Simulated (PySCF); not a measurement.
# TaCl5: a look at the electrons, part 3 of 3

Aim: take TaCl5 and analyse its density (charges, bond critical points, surface potential), see where an electron leaves and enters and measure its response to a uniform field.

PySCF 2.14.0; Gaussian basis, gas phase. Earlier steps stand in the parts before.

### 5 Response to an electric field (B3LYP/def2-svpd)

Contents of input.py:

```python
import numpy as np
from pyscf import gto, scf, dft
from pyscf.scf import atom_ks, atom_hf
from scipy.linalg import block_diag

def solve(mol, dm0=None, hcore=None):
    mf = (dft.UKS if mol.spin else dft.RKS)(mol, xc='b3lyp')
    mf.grids.level = 3
    mf = mf.density_fit(auxbasis='def2-universal-jkfit')
    mf.conv_tol, mf.max_cycle = 1e-8, 80
    if hcore is not None:
        mf.get_hcore = lambda *args: hcore
    mf.kernel(dm0)
    if not mf.converged:
        mf = mf.newton().run(mf.mo_coeff, mf.mo_occ, max_cycle=30)
    assert mf.converged, 'SCF not converged'
    return mf

mol = gto.M(atom='''
Cl     2.30994     0.00154    -0.00062
Ta    -0.00001     0.00003     0.00006
Cl     0.00199    -2.18204    -0.58214
Cl    -0.00197     1.59522    -1.59852
Cl     0.00001     0.58683     2.18075
Cl    -2.30992    -0.00169     0.00024
''', basis='def2-svpd', ecp={'Ta': 'def2-svpd'}, charge=0, spin=0, verbose=4)
field = np.array([0.004, 0.0, 0.0])  # atomic units
mol.set_common_orig(mol.atom_charges() @ mol.atom_coords() / mol.atom_charges().sum())
mf = solve(mol)
out = dict(dm0=mf.make_rdm1(), d0=mf.dip_moment(unit='AU'), e0=mf.e_tot)
for name, sign in (('p', 1), ('m', -1)):
    h = mf.get_hcore() + sign * np.einsum('x,xij->ij', field, mol.intor('int1e_r'))
    mi = solve(mol, mf.make_rdm1(), h)
    out.update({'dm' + name: mi.make_rdm1(), 'd' + name: mi.dip_moment(unit='AU'), 'e' + name: mi.e_tot})
# spherically averaged free atoms, for the promolecule
atom_ks.AtomSphAverageRKS.init_guess_by_vsap = lambda self, mol=None: self.init_guess_by_minao(mol)  # core potentials
atm = atom_ks.get_atm_nrks(mol, xc='b3lyp')
pro = block_diag(*[(atm[a[0]][2] * atm[a[0]][3]) @ atm[a[0]][2].T for a in mol._atom])
np.savez('result.npz', pro=pro, **out)
```

The run is started by

```
> OMP_NUM_THREADS=1 python input.py
```

The log of the run:

```text
[ENV] PYSCF_TMPDIR <dir>
[ENV] PYSCF_MAX_MEMORY 2200
[INPUT] verbose = 4
[INPUT] num. atoms = 6
[INPUT] num. electrons = 98
[INPUT] charge = 0
[INPUT] spin (= nelec alpha-beta = 2S) = 0
[INPUT] symmetry False subgroup None
[INPUT] Mole.unit = angstrom
[INPUT] Symbol           X                Y                Z      unit          X                Y                Z       unit  Magmom
[INPUT]  1 Cl     2.309940000000   0.001540000000  -0.000620000000 AA    4.365153964178   0.002910178232  -0.001171630197 Bohr   0.0
[INPUT]  2 Ta    -0.000010000000   0.000030000000   0.000060000000 AA   -0.000018897261   0.000056691784   0.000113383567 Bohr   0.0
[INPUT]  3 Cl     0.001990000000  -2.182040000000  -0.582140000000 AA    0.003760554988  -4.123457992846  -1.100085166154 Bohr   0.0
[INPUT]  4 Cl    -0.001970000000   1.595220000000  -1.598520000000 AA   -0.003722760465   3.014528908429  -3.020765004640 Bohr   0.0
[INPUT]  5 Cl     0.000010000000   0.586830000000   2.180750000000 AA    0.000018897261   1.108947981679   4.121020246145 Bohr   0.0
[INPUT]  6 Cl    -2.309920000000  -0.001690000000   0.000240000000 AA   -4.365116169655  -0.003193637151   0.000453534270 Bohr   0.0

nuclear repulsion = 691.052646452957
number of shells = 68
number of NR pGTOs = 285
number of NR cGTOs = 170
basis = def2-svpd
ecp = {'Ta': 'def2-svpd'}

******** <class 'pyscf.df.df_jk.DFRKS'> ********
method = DFRKS
initial guess = minao
damping factor = 0
level_shift factor = 0
DIIS = <class 'pyscf.scf.diis.CDIIS'>
diis_start_cycle = 1
diis_space = 8
diis_damp = 0
SCF conv_tol = 1e-08
SCF conv_tol_grad = None
SCF max_cycles = 80
direct_scf = False
XC library pyscf.dft.libxc version 7.0.0
    S. Lehtola, C. Steigemann, M. J.T. Oliveira, and M. A.L. Marques.,  SoftwareX 7, 1–5 (2018)
XC functionals = b3lyp
    P. J. Stephens, F. J. Devlin, C. F. Chabalowski, and M. J. Frisch.,  J. Phys. Chem. 98, 11623 (1994)
radial grids:
    Treutler-Ahlrichs [JCP 102, 346 (1995); DOI:10.1063/1.469408] (M4) radial grids

becke partition: Becke, JCP 88, 2547 (1988); DOI:10.1063/1.454033
pruning grids: <function nwchem_prune at 0xf0d15b9fb600>
grids dens level: 3
symmetrized grids: False
atomic radii adjust function: <function treutler_atomic_radii_adjust at 0xf0d15ba30540>
small_rho_cutoff = 0
Set gradient conv threshold to 0.0001
Initial guess from minao.
tot grids = 118408
******** <class 'pyscf.df.df.DF'> ********
auxbasis = def2-universal-jkfit
init E= -2345.24749515255
  HOMO = -0.510481574223884  LUMO = -0.42620401823488  gap/eV = 2.29331
cycle= 1 E= -2357.20394126194  delta_E=  -12  |g|= 1.42  |ddm|= 8.38
  HOMO = -0.246339215898045  LUMO = 0.0127650769272489  gap/eV = 7.05059
cycle= 2 E= -2356.1235293413  delta_E= 1.08  |g|= 2.17  |ddm|= 3.59
  HOMO = -0.324780997432986  LUMO = -0.151891385587774  gap/eV = 4.70457
cycle= 3 E= -2357.69410767886  delta_E= -1.57  |g|= 0.225  |ddm|= 2.56
  HOMO = -0.335839367819527  LUMO = -0.157638193164077  gap/eV = 4.84910
cycle= 4 E= -2357.7065702487  delta_E= -0.0125  |g|= 0.0592  |ddm|= 0.372
  HOMO = -0.328572651312103  LUMO = -0.146882350969668  gap/eV = 4.94404
cycle= 5 E= -2357.70734955741  delta_E= -0.000779  |g|= 0.0227  |ddm|= 0.116
  HOMO = -0.329359557020489  LUMO = -0.146792270068076  gap/eV = 4.96791
cycle= 6 E= -2357.70750959999  delta_E= -0.00016  |g|= 0.00381  |ddm|= 0.0369
  HOMO = -0.32946580441028  LUMO = -0.147032943767527  gap/eV = 4.96425
cycle= 7 E= -2357.70751366339  delta_E= -4.06e-06  |g|= 0.00101  |ddm|= 0.00457
  HOMO = -0.329421725242269  LUMO = -0.147057326836207  gap/eV = 4.96239
cycle= 8 E= -2357.7075139159  delta_E= -2.53e-07  |g|= 0.00021  |ddm|= 0.00101
  HOMO = -0.329436076482086  LUMO = -0.147075428280012  gap/eV = 4.96229
cycle= 9 E= -2357.7075139284  delta_E= -1.25e-08  |g|= 3.01e-05  |ddm|= 0.000244
  HOMO = -0.329436844263098  LUMO = -0.147077572926487  gap/eV = 4.96225
cycle= 10 E= -2357.70751392863  delta_E= -2.29e-10  |g|= 1.03e-05  |ddm|= 4.27e-05
  HOMO = -0.329435989095578  LUMO = -0.147077375140565  gap/eV = 4.96223
Extra cycle  E= -2357.70751392858  delta_E= 5.18e-11  |g|= 1.66e-05  |ddm|= 3.73e-05
converged SCF energy = -2357.70751392858
Dipole moment(X, Y, Z, A.U.): -0.00007,  0.00026,  0.00042

******** <class 'pyscf.df.df_jk.DFRKS'> ********
method = DFRKS
initial guess = minao
damping factor = 0
level_shift factor = 0
DIIS = <class 'pyscf.scf.diis.CDIIS'>
diis_start_cycle = 1
diis_space = 8
diis_damp = 0
SCF conv_tol = 1e-08
SCF conv_tol_grad = None
SCF max_cycles = 80
direct_scf = False
XC library pyscf.dft.libxc version 7.0.0
    S. Lehtola, C. Steigemann, M. J.T. Oliveira, and M. A.L. Marques.,  SoftwareX 7, 1–5 (2018)
XC functionals = b3lyp
    P. J. Stephens, F. J. Devlin, C. F. Chabalowski, and M. J. Frisch.,  J. Phys. Chem. 98, 11623 (1994)
radial grids:
    Treutler-Ahlrichs [JCP 102, 346 (1995); DOI:10.1063/1.469408] (M4) radial grids

becke partition: Becke, JCP 88, 2547 (1988); DOI:10.1063/1.454033
pruning grids: <function nwchem_prune at 0xf0d15b9fb600>
grids dens level: 3
symmetrized grids: False
atomic radii adjust function: <function treutler_atomic_radii_adjust at 0xf0d15ba30540>
small_rho_cutoff = 0
Overwritten attributes  get_hcore  of <class 'pyscf.df.df_jk.DFRKS'>
Set gradient conv threshold to 0.0001
tot grids = 118408
******** <class 'pyscf.df.df.DF'> ********
auxbasis = def2-universal-jkfit
init E= -2357.70751364516
  HOMO = -0.323218699929381  LUMO = -0.147071811309103  gap/eV = 4.79320
cycle= 1 E= -2357.70712917532  delta_E= 0.000384  |g|= 0.0612  |ddm|= 0.152
  HOMO = -0.326909217621302  LUMO = -0.146104111636795  gap/eV = 4.91996
cycle= 2 E= -2357.70438955184  delta_E= 0.00274  |g|= 0.11  |ddm|= 0.24
  HOMO = -0.328719334419867  LUMO = -0.147705824129838  gap/eV = 4.92563
cycle= 3 E= -2357.70853678982  delta_E= -0.00415  |g|= 0.00824  |ddm|= 0.15
  HOMO = -0.328474432343945  LUMO = -0.146640590695501  gap/eV = 4.94795
cycle= 4 E= -2357.70854565676  delta_E= -8.87e-06  |g|= 0.00646  |ddm|= 0.0132
  HOMO = -0.328501997127467  LUMO = -0.147159829677059  gap/eV = 4.93457
cycle= 5 E= -2357.70855696682  delta_E= -1.13e-05  |g|= 0.000594  |ddm|= 0.00636
  HOMO = -0.328480801245192  LUMO = -0.147136078383164  gap/eV = 4.93464
cycle= 6 E= -2357.70855707906  delta_E= -1.12e-07  |g|= 0.000141  |ddm|= 0.00104
  HOMO = -0.328473927822594  LUMO = -0.147131892286552  gap/eV = 4.93457
cycle= 7 E= -2357.70855708422  delta_E= -5.15e-09  |g|= 5.69e-05  |ddm|= 0.000268
  HOMO = -0.328481811029303  LUMO = -0.147134042231324  gap/eV = 4.93472
Extra cycle  E= -2357.70855708263  delta_E= 1.59e-09  |g|= 9.15e-05  |ddm|= 0.00022
converged SCF energy = -2357.70855708263
Dipole moment(X, Y, Z, A.U.):  0.52153,  0.00031,  0.00047

******** <class 'pyscf.df.df_jk.DFRKS'> ********
method = DFRKS
initial guess = minao
damping factor = 0
level_shift factor = 0
DIIS = <class 'pyscf.scf.diis.CDIIS'>
diis_start_cycle = 1
diis_space = 8
diis_damp = 0
SCF conv_tol = 1e-08
SCF conv_tol_grad = None
SCF max_cycles = 80
direct_scf = False
XC library pyscf.dft.libxc version 7.0.0
    S. Lehtola, C. Steigemann, M. J.T. Oliveira, and M. A.L. Marques.,  SoftwareX 7, 1–5 (2018)
XC functionals = b3lyp
    P. J. Stephens, F. J. Devlin, C. F. Chabalowski, and M. J. Frisch.,  J. Phys. Chem. 98, 11623 (1994)
radial grids:
    Treutler-Ahlrichs [JCP 102, 346 (1995); DOI:10.1063/1.469408] (M4) radial grids

becke partition: Becke, JCP 88, 2547 (1988); DOI:10.1063/1.454033
pruning grids: <function nwchem_prune at 0xf0d15b9fb600>
grids dens level: 3
symmetrized grids: False
atomic radii adjust function: <function treutler_atomic_radii_adjust at 0xf0d15ba30540>
small_rho_cutoff = 0
Set gradient conv threshold to 0.0001
tot grids = 118408
******** <class 'pyscf.df.df.DF'> ********
auxbasis = def2-universal-jkfit
init E= -2357.70751421199
  HOMO = -0.323223456286198  LUMO = -0.147071234275134  gap/eV = 4.79335
cycle= 1 E= -2357.70712864877  delta_E= 0.000386  |g|= 0.0613  |ddm|= 0.152
  HOMO = -0.326897347211936  LUMO = -0.146103933826346  gap/eV = 4.91964
cycle= 2 E= -2357.70438572359  delta_E= 0.00274  |g|= 0.11  |ddm|= 0.24
  HOMO = -0.32872435569217  LUMO = -0.14770560720175  gap/eV = 4.92577
cycle= 3 E= -2357.70853786615  delta_E= -0.00415  |g|= 0.00824  |ddm|= 0.151
  HOMO = -0.328479477307405  LUMO = -0.146640392504786  gap/eV = 4.94809
cycle= 4 E= -2357.70854673199  delta_E= -8.87e-06  |g|= 0.00646  |ddm|= 0.0132
  HOMO = -0.328507030652228  LUMO = -0.14715965515531  gap/eV = 4.93471
cycle= 5 E= -2357.7085580419  delta_E= -1.13e-05  |g|= 0.000595  |ddm|= 0.00636
  HOMO = -0.328485923212342  LUMO = -0.1471358662834  gap/eV = 4.93479
cycle= 6 E= -2357.7085581542  delta_E= -1.12e-07  |g|= 0.000141  |ddm|= 0.00104
  HOMO = -0.328479038420899  LUMO = -0.147131679731165  gap/eV = 4.93471
cycle= 7 E= -2357.70855815938  delta_E= -5.18e-09  |g|= 5.69e-05  |ddm|= 0.000269
  HOMO = -0.328486915216431  LUMO = -0.147133826602191  gap/eV = 4.93487
Extra cycle  E= -2357.70855815779  delta_E= 1.59e-09  |g|= 9.15e-05  |ddm|= 0.00022
converged SCF energy = -2357.70855815779
Dipole moment(X, Y, Z, A.U.): -0.52180,  0.00027,  0.00048
Spherically averaged atomic KS for {'Cl', 'Ta'}

******** <class 'pyscf.scf.atom_ks.AtomSphAverageRKS'> ********
method = AtomSphAverageRKS
initial guess = vsap
damping factor = 0
level_shift factor = 0
diis_start_cycle = 1
diis_space = 12
SCF conv_tol = 1e-09
SCF conv_tol_grad = None
SCF max_cycles = 50
direct_scf = True
direct_scf_tol = 1e-13
XC library pyscf.dft.libxc version 7.0.0
    S. Lehtola, C. Steigemann, M. J.T. Oliveira, and M. A.L. Marques.,  SoftwareX 7, 1–5 (2018)
XC functionals = b3lyp
    P. J. Stephens, F. J. Devlin, C. F. Chabalowski, and M. J. Frisch.,  J. Phys. Chem. 98, 11623 (1994)
radial grids:
    Treutler-Ahlrichs [JCP 102, 346 (1995); DOI:10.1063/1.469408] (M4) radial grids

becke partition: Becke, JCP 88, 2547 (1988); DOI:10.1063/1.454033
pruning grids: <function nwchem_prune at 0xf0d15b9fb600>
grids dens level: 3
symmetrized grids: False
atomic radii adjust function: <function treutler_atomic_radii_adjust at 0xf0d15ba30540>
User specified grid scheme (100, 434)
small_rho_cutoff = 0
Set gradient conv threshold to 3.16228e-05
tot grids = 23744
init E= 231.115012165379
cycle= 1 E= 231.082404090721  delta_E= -0.0326  |g|=    0  |ddm|= 0.126
cycle= 2 E= 231.082385643397  delta_E= -1.84e-05  |g|=    0  |ddm|= 0.00857
cycle= 3 E= 231.082385285123  delta_E= -3.58e-07  |g|=    0  |ddm|= 0.00307
cycle= 4 E= 231.082385029472  delta_E= -2.56e-07  |g|=    0  |ddm|= 0.0017
cycle= 5 E= 231.082385016123  delta_E= -1.33e-08  |g|=    0  |ddm|= 0.000711
cycle= 6 E= 231.082385001984  delta_E= -1.41e-08  |g|=    0  |ddm|= 0.000354
cycle= 7 E= 231.082385001531  delta_E= -4.53e-10  |g|=    0  |ddm|= 3.43e-05
Extra cycle  E= 231.082385001491  delta_E= -3.97e-11  |g|=    0  |ddm|= 3.86e-05
Atomic HF for atom  Cl  converged. SCF energy = 231.082385001491

******** <class 'pyscf.scf.atom_ks.AtomSphAverageRKS'> ********
method = AtomSphAverageRKS
initial guess = vsap
damping factor = 0
level_shift factor = 0
diis_start_cycle = 1
diis_space = 12
SCF conv_tol = 1e-09
SCF conv_tol_grad = None
SCF max_cycles = 50
direct_scf = True
direct_scf_tol = 1e-13
XC library pyscf.dft.libxc version 7.0.0
    S. Lehtola, C. Steigemann, M. J.T. Oliveira, and M. A.L. Marques.,  SoftwareX 7, 1–5 (2018)
XC functionals = b3lyp
    P. J. Stephens, F. J. Devlin, C. F. Chabalowski, and M. J. Frisch.,  J. Phys. Chem. 98, 11623 (1994)
radial grids:
    Treutler-Ahlrichs [JCP 102, 346 (1995); DOI:10.1063/1.469408] (M4) radial grids

becke partition: Becke, JCP 88, 2547 (1988); DOI:10.1063/1.454033
pruning grids: <function nwchem_prune at 0xf0d15b9fb600>
grids dens level: 3
symmetrized grids: False
atomic radii adjust function: <function treutler_atomic_radii_adjust at 0xf0d15ba30540>
User specified grid scheme (100, 434)
small_rho_cutoff = 0
Set gradient conv threshold to 3.16228e-05
tot grids = 24008
init E= 646.833569777795
cycle= 1 E= 634.440184390285  delta_E= -12.4  |g|=    0  |ddm|= 6.75
cycle= 2 E= 634.442609744135  delta_E= 0.00243  |g|=    0  |ddm|= 2.88
cycle= 3 E= 634.331205493343  delta_E= -0.111  |g|=    0  |ddm|= 1.18
cycle= 4 E= 634.331148428253  delta_E= -5.71e-05  |g|=    0  |ddm|= 0.154
cycle= 5 E= 634.331015072927  delta_E= -0.000133  |g|=    0  |ddm|= 0.0512
cycle= 6 E= 634.331014500559  delta_E= -5.72e-07  |g|=    0  |ddm|= 0.0151
cycle= 7 E= 634.331011838622  delta_E= -2.66e-06  |g|=    0  |ddm|= 0.00672
cycle= 8 E= 634.331011837178  delta_E= -1.44e-09  |g|=    0  |ddm|= 0.000778
cycle= 9 E= 634.331011830457  delta_E= -6.72e-09  |g|=    0  |ddm|= 0.000308
cycle= 10 E= 634.331011830464  delta_E= 6.71e-12  |g|=    0  |ddm|= 2.28e-05
Extra cycle  E= 634.331011830458  delta_E= -5.8e-12  |g|=    0  |ddm|= 2.74e-05
Atomic HF for atom  Ta  converged. SCF energy = 634.331011830458
```

Wall time 81 s (1 thread of Arm Neoverse V1, shared host); peak memory 0.9 GiB.

### 6 Analysis of result.npz

Change of the density in a field of 0.21 V/Å.

The induced dipole is 1.33 D (along the field); α along this axis, from the fields in both directions, is 130 bohr³ (19.3 Å³).

### 7 Summary of results

What follows sums up all 3 parts.

| quantity | value |
| --- | --- |
| dipole moment (B3LYP/def2-svpd) | 0.00 D |
| HOMO, LUMO (B3LYP/def2-svpd) | -8.96, -4.00 eV |
| polarisability along the field (B3LYP/def2-svpd) | 130.4 bohr³ |

**Reading.** At B3LYP/def2-svpd: The highest Hirshfeld charge is on Ta2 (+0.59 e), the lowest on Cl1 and Cl6 (−0.16 e). All values hold at the given geometry, in the gas phase.
